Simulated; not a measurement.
Set up this calculation, as the native input.

| Item | Value |
| --- | --- |
| Task | single point |
| Functional | PBE |
| Potentials or basis | built-in PAW |
| Cutoff | 420 eV (not typed: the program's choice for these potentials) |
| k mesh | 7 × 7 × 7 |
| Occupations | fermi-dirac, width 0.05 eV |
| Spin | no spin polarisation |

Crystal: TaTi3.

```
Ta Ti
1.0
     4.13305    0.00000    0.00000
     0.00000    4.13305    0.00000
     0.00000    0.00000    4.13305
Ta Ti
1 3
Direct
  0.00805 0.99415 0.99384
  0.49974 0.49593 0.99061
  0.50252 0.99003 0.49659
  0.00275 0.50077 0.50270
```

The cell comes from a database or a generator and needn't be the stable form of this composition.

The cell isn't the ideal one: atoms moved at random, drawn with an rms of 0.05 Å.

These files were run (other wordings do the same):

input.yaml

```yaml
crystal:
  lattice:
    - [4.133054, 0.0, 0.0]
    - [0.0, 4.133054, 0.0]
    - [0.0, 0.0, 4.133054]
  atoms:
    - { symbol: Ta, position: [0.00805, -0.005847, -0.006159] }
    - { symbol: Ti, position: [0.499739, 0.495931, -0.009391] }
    - { symbol: Ti, position: [0.502524, -0.009975, 0.496586] }
    - { symbol: Ti, position: [0.002745, 0.500774, 0.502699] }
hamiltonian:
  xc: pbe
  pseudopotentials: { kind: paw }
kpoints:
  mp_grid: { grid: [7, 7, 7] }
scf:
  occupations: { method: fermi_dirac, width: 0.05 }
output:
  forces: true
  stress: true
  eigenvalues: true
```

Potentials or basis: built-in PAW.

The run is started by

```bash
$ dft run input.yaml --threads 2 --pin off --max-ram 5120MiB --backend cpu --events-out ev --progress --plain --runs-dir out
```

It gave:

* Pressure: 0.2 GPa
* Largest force: 0.337 eV/Å
* Band gap on the k mesh: none (metal or under the smearing width)

It took 15 s on 2 threads of Arm Neoverse V1, with other jobs on the host, peak memory 0.52 GiB.
